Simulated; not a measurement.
**Ti2Ag: where the electrons are**

Aim: see in Ti2Ag how the density differs from that of free atoms, which states sit where, where an added electron goes, how the density follows a moved atom, how compression changes the bonding charge and how the functional moves the density. The geometry is as listed and is not relaxed.

Method: DFT PBE, scalar-relativistic, plane waves, PAW.

## (1) The system as given

It takes space group I4/mmm (No. 139, tetragonal). The conventional cell has a = 2.945 Å, b = 2.945 Å, c = 11.824 Å, α = 90.00°, β = 90.00°, γ = 90.00°. Around Ti (site symmetry 4mm) lie 8 Ti at 2.79 to 2.95 Å and 4 Ag at 2.91 Å. Ag (site symmetry 4/mmm) has 8 Ti at 2.91 Å and 4 Ag at 2.95 Å as nearest neighbours.

Structure file:

```xyz
3
Lattice="0.0000 -2.9453 0.0000 2.9453 0.0000 0.0000 -1.4727 1.4727 5.9120" Properties=species:S:1:pos:R:3 pbc="T T T"
Ti    0.0000    0.0000    3.8840
Ti    1.4727   -1.4727    2.0279
Ag    0.0000    0.0000    0.0000
```

The structure comes from the Materials Project (structure only).

## (2) Self-consistent density

input.yaml reads:

```yaml
crystal:
  lattice:
    - [0.0, -2.94532824, 0.0]
    - [2.94532824, 0.0, 0.0]
    - [-1.47266412, 1.47266412, 5.91195787]
  atoms:
    - { symbol: Ti, position: [0.32848938, 0.32848938, 0.65697876] }
    - { symbol: Ti, position: [0.67151062, 0.67151062, 0.34302124] }
    - { symbol: Ag, position: [0.0, 0.0, 0.0] }
basis:
  ecutwfc: 420
  fft_grid_basis: typed
kpoints:
  mp_grid: { grid: [12, 12, 12] }
hamiltonian:
  xc: pbe
  pseudopotentials: { kind: paw }
scf:
  occupations: { method: gaussian, width: 0.05 }
output:
  forces: true
  stress: true
  eigenvalues: true
  bader: true
  write_density: true
  volumetric_format: npy
  elf: true
```

The run is started by

```sh
> dft run input.yaml --threads 1 --pin off --max-ram 2560MiB --backend cpu --events-out ev --progress --plain --runs-dir out
```

The log of the run, cut to the lines that bear on the results:

```text
Warning: RAYON_NUM_THREADS=1 ignored (pool sized by the plan → 1); use --threads N
[...]
Pseudopotentials: kind: paw
Pseudopotential: Ti, paw, valence charge 12, recommended cutoff 420 eV (normal), Ti.paw
Pseudopotential: Ag, paw, valence charge 19, recommended cutoff 420 eV (normal), Ag.paw
Functional definition: PBE
[...]
Crystal: 3 atoms, lattice volume = 51.286 Å³
Basis set: ecut = 420 eV, 999 PW (Γ), exchange–correlation on 40×40×90 points (8 copies of the dense FFT grid, shifted against one another)
Bands: 26, of which v1, the nominal top of the filled ones, is band 22 counted from 1 (21 counted from 0)
Symmetry: 16 space group operations
Space group: I4/mmm (ITA 139), of the structure as read, at distance tolerance 3.7e-5 Å
k-points: 163 of 1728
[...]
SCF iter   1: F=—  HF=-12590.085711 eV  |F-HF|=—  |Δ(HF+E_count)|=         —  Δρ=5.03e-3  dr2=8.71e-3  ethr=1.77e-3  ⟨swp⟩=3.1  Hψ=13816  notcnv=0
[...]
SCF iter   6: F=-12590.087108 eV  HF=-12590.087108 eV  |F-HF|=7.37e-8  |Δ(HF+E_count)|=   6.13e-8  Δρ=1.06e-5  dr2=9.94e-8  ethr=2.33e-10  ⟨swp⟩=3.5  Hψ=15181  notcnv=0
[...]
SCF converged after 6 iterations
Free energy (F): -12590.087108 eV
[...]
E sigma→0 (E₀):  -12590.085841 eV
Entropy (-TS):   -0.002533 eV (-0.844 meV/atom)
Fermi energy:    15.048795 eV
[...]
--- Forces (eV/Å), atoms counted from 1 ---
  atom   1  Ti     0.00000000     0.00000000    -0.08841016
  atom   2  Ti     0.00000000     0.00000000     0.08841016
  atom   3  Ag     0.00000000     0.00000000     0.00000000
[...]
--- Stress (GPa, compression-positive) ---
        1.679635       0.000000       0.000000
        0.000000       1.679635       0.000000
        0.000000       0.000000       2.142297
  P = ⅓ Tr σ = 1.8339 GPa (18.339 kbar)
--- Band table (eV; the first three rows and the last of 163) ---
  k-point 0: bands = ["-77.5756", "-41.9494", "-41.8250", "-41.0162", "-40.9969", "-40.9969", "-18.3445", "-18.0732", "-18.0732", "-17.9605", "-17.8784", "-17.8784", "7.9182", "8.9609", "9.1911", "10.4517", "10.4517", "10.9714", "11.8826", "13.4398", "13.5234", "15.3539", "15.8046", [...]
--- Bader charges: 3 sites ---
  site symbol  charge [e]  shift [e] shared [e]
     0     Ti      0.5680     0.0008     0.4717
     1     Ti      0.5680     0.0008     0.4717
     2     Ag     -0.9427     0.0016    -0.9434
  maxima off the nuclei: 2, with 0.1934 electrons
  on the straight line to a nucleus their density falls by 2.2e-3 of itself; PAW files or a low cutoff
  can make one that falls by little (a run on other files and one at a higher cutoff tell): if they did, read the shared
  charge, to which what the maxima have on the atom's side is counted
  estimated error of the sums over rays = 6.4e-4 e
```

It took 33 s on 1 thread of Arm Neoverse V1, shared host; peak memory 0.41 GiB.

## (3) Density, ELF and deformation density

The maps below are laid out on this run's own conventional cell (a, b, c = 2.945, 2.945, 11.824 Å).

Density in a lattice plane of the grid's cell (edges 2.95 and 11.82 Å, at 0.000 of the third edge), which holds Ti and Ag.

Ten even steps from ' ' (0.11 e/Å³) to '@' (21.16 e/Å³):
```
::..      ..
            
            
            
            
--..      ..
==::      ::
            
            
            
            
            
==::      ::
--..      ..
            
            
            
            
::..      ..
@@==      ==
```
Columns run along the first of these edges and rows up along the second, over one cell in 6 and 20 even steps from the bottom left corner. Atoms in the plane (fractional): Ti at (0.00, 0.33), Ti at (0.00, 0.67), Ag at (0.00, 0.00).

ELF in the same plane.

Ten even steps from '0' (0.13) to '9' (0.88):
```
531113
112221
542024
455555
005950
360506
160006
200200
001110
111111
001110
200200
160006
360506
005950
455555
542024
112221
531113
962126
```
Columns run along the first of these edges and rows up along the second, over one cell in 6 and 20 even steps from the bottom left corner. Atoms in the plane (fractional): Ti at (0.00, 0.33), Ti at (0.00, 0.67), Ag at (0.00, 0.00).

Both are smooth fields of the valence electrons: close to the nuclei they are not physical.

The highest ELF values outside the cores: 0.82 between the atoms, 1.7 Å from Ti.

The reference for the deformation density is the superposition of neutral spherical atoms (taken from a run stopped after its first cycle, not shown).

Deformation density: the crystal less neutral atoms. These are valence pseudo-densities (PAW): inside the atomic spheres they are not the true ones.

Deformation density in a lattice plane of the grid's cell (edges 2.95 and 6.27 Å, at 0.000 of the third edge), which holds Ag.

Values in 10⁻³ e/Å³, 12 rows by 6 columns:
```
 -83.30  -86.95   14.58   28.40  -19.55 -129.41
  -8.45   16.20   17.47   17.67   17.14   -7.27
  24.63    6.89  -12.20   -4.96   17.97   27.23
  15.47   -9.85  -16.62  -10.54   15.15   27.12
  17.44   14.24   21.73   10.94   26.22   31.35
  23.09   31.22   31.22   23.09   31.22   31.22
  17.44   31.35   26.22   10.94   21.73   14.24
  15.47   27.12   15.15  -10.54  -16.62   -9.85
  24.63   27.23   17.97   -4.96  -12.20    6.89
  -8.45   -7.27   17.14   17.67   17.47   16.20
 -83.30 -129.41  -19.55   28.40   14.58  -86.95
 -96.98  -94.01  -21.53   30.11  -21.53  -94.01
```
Columns run along the first of these edges and rows up along the second, over one cell in 6 and 12 even steps from the bottom left corner. Atoms in the plane (fractional): Ag at (0.00, 0.00).

- Ti–Ti (2.79 Å): Δρ is +0.02 e/Å³ at the midpoint.
- Ag–Ti (2.91 Å): Δρ is +0.02 e/Å³ at the midpoint.
- Ag–Ag (2.95 Å): Δρ is +0.03 e/Å³ at the midpoint.
- In all about 0.22 e an atom is rearranged against the free atoms.

## (4) Energy-resolved densities and projections

The windows are set from the levels of the base run, in eV from its Fermi level.

input.yaml, as its differences from that of step 2:

```diff
@@ -19,9 +19,25 @@
   occupations: { method: gaussian, width: 0.05 }
+  n_extra_bands: 6
 output:
   forces: true
-  stress: true
+  stress: false
   eigenvalues: true
-  bader: true
-  write_density: true
+  bader: false
+  write_density: false
   volumetric_format: npy
-  elf: true
+  band_densities:
+    - { e_range: [-0.25, 0.25] }
+    - { e_range: [-1.2, 0.0] }
+    - { e_range: [-7.15, -4.75] }
+    - { e_range: [-4.75, -2.38] }
+  dos:
+    e_range: [-30, 8]
+    de: 0.02
+    method: { smearing: { sigma: 0.03, scheme: gaussian } }
+    projected: { site_lists: { Ag: [Ag], Ti: [Ti] } }
+checkpoint:
+  read: start.run
+  write: ck
+  compress: false
+  write_wavefunctions: false
+  write_every: 100000
```

The run is started by

```sh
> dft run input.yaml --threads 1 --pin off --max-ram 2560MiB --backend cpu --events-out ev --progress --plain --runs-dir out
```

The log of the run, cut to the lines that bear on the results:

```text
Warning: RAYON_NUM_THREADS=1 ignored (pool sized by the plan → 1); use --threads N
scf.n_extra_bands = 6 over 22 filled bands (N_el = 43.0): the run solves 28 bands
[...]
[... 4 set-up lines as earlier in the session ...]
[...]
Crystal: 3 atoms, lattice volume = 51.286 Å³
Basis set: ecut = 420 eV, 999 PW (Γ), exchange–correlation on 40×40×90 points (8 copies of the dense FFT grid, shifted against one another)
Bands: 28, of which v1, the nominal top of the filled ones, is band 22 counted from 1 (21 counted from 0)
[... 2 set-up lines as earlier in the session ...]
k-points: 163 of 1728
[...]
SCF converged after 2 iterations
Free energy (F): -12590.087108 eV
[...]
E sigma→0 (E₀):  -12590.085841 eV
Entropy (-TS):   -0.002534 eV (-0.845 meV/atom)
Fermi energy:    15.048768 eV
[...]
--- Forces (eV/Å), atoms counted from 1 ---
  atom   1  Ti     0.00000000     0.00000000    -0.08837757
  atom   2  Ti     0.00000000     0.00000000     0.08837757
  atom   3  Ag     0.00000000    -0.00000000     0.00000000
[...]
--- Band table (eV; the first three rows and the last of 163) ---
[...]
--- Band densities, each state counted as filled ---
  window                                       electrons  max residual (eV)  cut levels
  e_range: [-0.25, 0.25]                        1.024306             2.1e-4           0
  e_range: [-1.2, 0]                            3.607639             2.6e-6           0
  e_range: [-7.15, -4.75]                       8.503472             2.3e-6           0
  e_range: [-4.75, -2.38]                       3.658565             1.8e-6           0
```

It took 11 s on 1 thread of Arm Neoverse V1, shared host; peak memory 0.4 GiB.

```tsv
window (eV from the Fermi level)	what it holds	electrons a cell	main Löwdin character
−7.2 to −4.8 eV	the lower third of the occupied valence band	8.50	Ag 4d (85 %)
−4.8 to −2.4 eV	the middle third of the occupied valence band	3.66	Ag 4d (65 %), Ti 4s (20 %) and Ti 3d (10 %)
−1.2 to 0.0 eV	the filled states just under the Fermi level	3.61	Ti 3d (90 %)
−0.25 to +0.25 eV	the states at the Fermi level	1.02	Ti 3d (90 %)
```

Density of the states at the Fermi level, scaled to one electron a cell, in a lattice plane of the grid's cell (edges 2.95 and 6.27 Å, at 0.000 of the third edge), which holds Ag.

Ten even steps from ' ' (6.08 × 10⁻³ per Å³) to '@' (49.44 × 10⁻³ per Å³):
```
%%==..              ::##
--        ....        --
      ............      
    ....::::::....      
  ....::::::::....      
  ....::--::::..        
  ..::----::....        
....::----::......      
....::::::..............
........................
................::::::..
..      ......::----::..
          ....::----::..
          ..::::--::....
        ....::::::::....
        ....::::::....  
        ............    
----        ....        
%%##::              ..==
@@%%==..          ..==%%
```
Columns run along the first of these edges and rows up along the second, over one cell in 12 and 20 even steps from the bottom left corner. Atoms in the plane (fractional): Ag at (0.00, 0.00).

Projected on a minimal set of atomic orbitals (Löwdin), they are Ti 3d (90 %). In space (atomic cells sized by Bader volumes) the density divides as Ti about 80 % and Ag about 20 %. 

## (5) Adding 0.2 electron a cell

A uniform background keeps the cell neutral, and the atoms stay fixed.

input.yaml, as its differences from that of step 2:

```diff
@@ -9,2 +9,3 @@
     - { symbol: Ag, position: [0.0, 0.0, 0.0] }
+total_charge: -0.2
 basis:
@@ -26,2 +27 @@
   volumetric_format: npy
-  elf: true
```

The run is started by

```sh
> dft run input.yaml --threads 1 --pin off --max-ram 2560MiB --backend cpu --events-out ev --progress --plain --runs-dir out
```

The log of the run, cut to the lines that bear on the results:

```text
Warning: RAYON_NUM_THREADS=1 ignored (pool sized by the plan → 1); use --threads N
[...]
[... 4 set-up lines as earlier in the session ...]
[...]
Crystal: 3 atoms, lattice volume = 51.286 Å³
Basis set: ecut = 420 eV, 999 PW (Γ), exchange–correlation on 40×40×90 points (8 copies of the dense FFT grid, shifted against one another)
Bands: 26, of which v1, the nominal top of the filled ones, is band 22 counted from 1 (21 counted from 0)
[... 2 set-up lines as earlier in the session ...]
k-points: 163 of 1728
[...]
SCF iter   1: F=—  HF=-12587.177527 eV  |F-HF|=—  |Δ(HF+E_count)|=         —  Δρ=2.86e-2  dr2=5.06e-1  ethr=1.77e-3  ⟨swp⟩=3.1  Hψ=13803  notcnv=0
[...]
  atom   1  Ti     0.00000000     0.00000000    -0.12289422
  atom   2  Ti     0.00000000     0.00000000     0.12289422
  atom   3  Ag     0.00000000     0.00000000     0.00000000
[...]
--- Stress (GPa, compression-positive) ---
       -1.426830       0.000000       0.000000
        0.000000      -1.426830       0.000000
        0.000000       0.000000      -0.114444
  P = ⅓ Tr σ = -0.9894 GPa (-9.894 kbar)
--- Band table (eV; the first three rows and the last of 163) ---
[... band rows left out ...]
[...]
--- Bader charges: 3 sites ---
  site symbol  charge [e]  shift [e] shared [e]
     0     Ti      0.5115     0.0008     0.4115
     1     Ti      0.5115     0.0008     0.4115
     2     Ag     -1.0222     0.0016    -1.0230
  maxima off the nuclei: 2, with 0.2008 electrons
  on the straight line to a nucleus their density falls by 2.2e-3 of itself; PAW files or a low cutoff
  can make one that falls by little (a run on other files and one at a higher cutoff tell): if they did, read the shared
  charge, to which what the maxima have on the atom's side is counted
  estimated error of the sums over rays = 6.6e-4 e
```

Run time: 31 s. Hardware: 1 thread of Arm Neoverse V1, shared host; peak memory 0.44 GiB.

Change of density for each electron added.

Density after less before, for each carrier, in a lattice plane of the grid's cell (edges 2.95 and 6.27 Å, at 0.000 of the third edge), which holds Ag.

Ten even steps from ' ' (11.74 × 10⁻³ per Å³) to '@' (52.09 × 10⁻³ per Å³):
```
%%--    ........    ..**
::    ....::::....    ::
    ..::::::::::....    
....::::------::::......
......::----::..........
    ..::::::..          
      ..::..            
      ::::..            
    ......              
    ......      ......  
                ......  
              ..::::    
              ..::..    
            ..::::::..  
............::----::....
........::::------::::..
      ....::::::::::..  
::::    ....::::....    
%%**..    ........    --
@@##==..  ......  ..==##
```
Columns run along the first of these edges and rows up along the second, over one cell in 12 and 20 even steps from the bottom left corner. Atoms in the plane (fractional): Ag at (0.00, 0.00).

Where does the doped charge go?

In space (atomic cells sized by Bader volumes, not orbital character) the change of density that the added electron brings, screening included, divides as Ti about 65 % and Ag about 35 %; this need not match the band edge's orbital character.
Outside the cores it is densest at the edge of the Ti core regions.
There is almost no counter-flow of charge.

(Continued in part 2 of 2.)
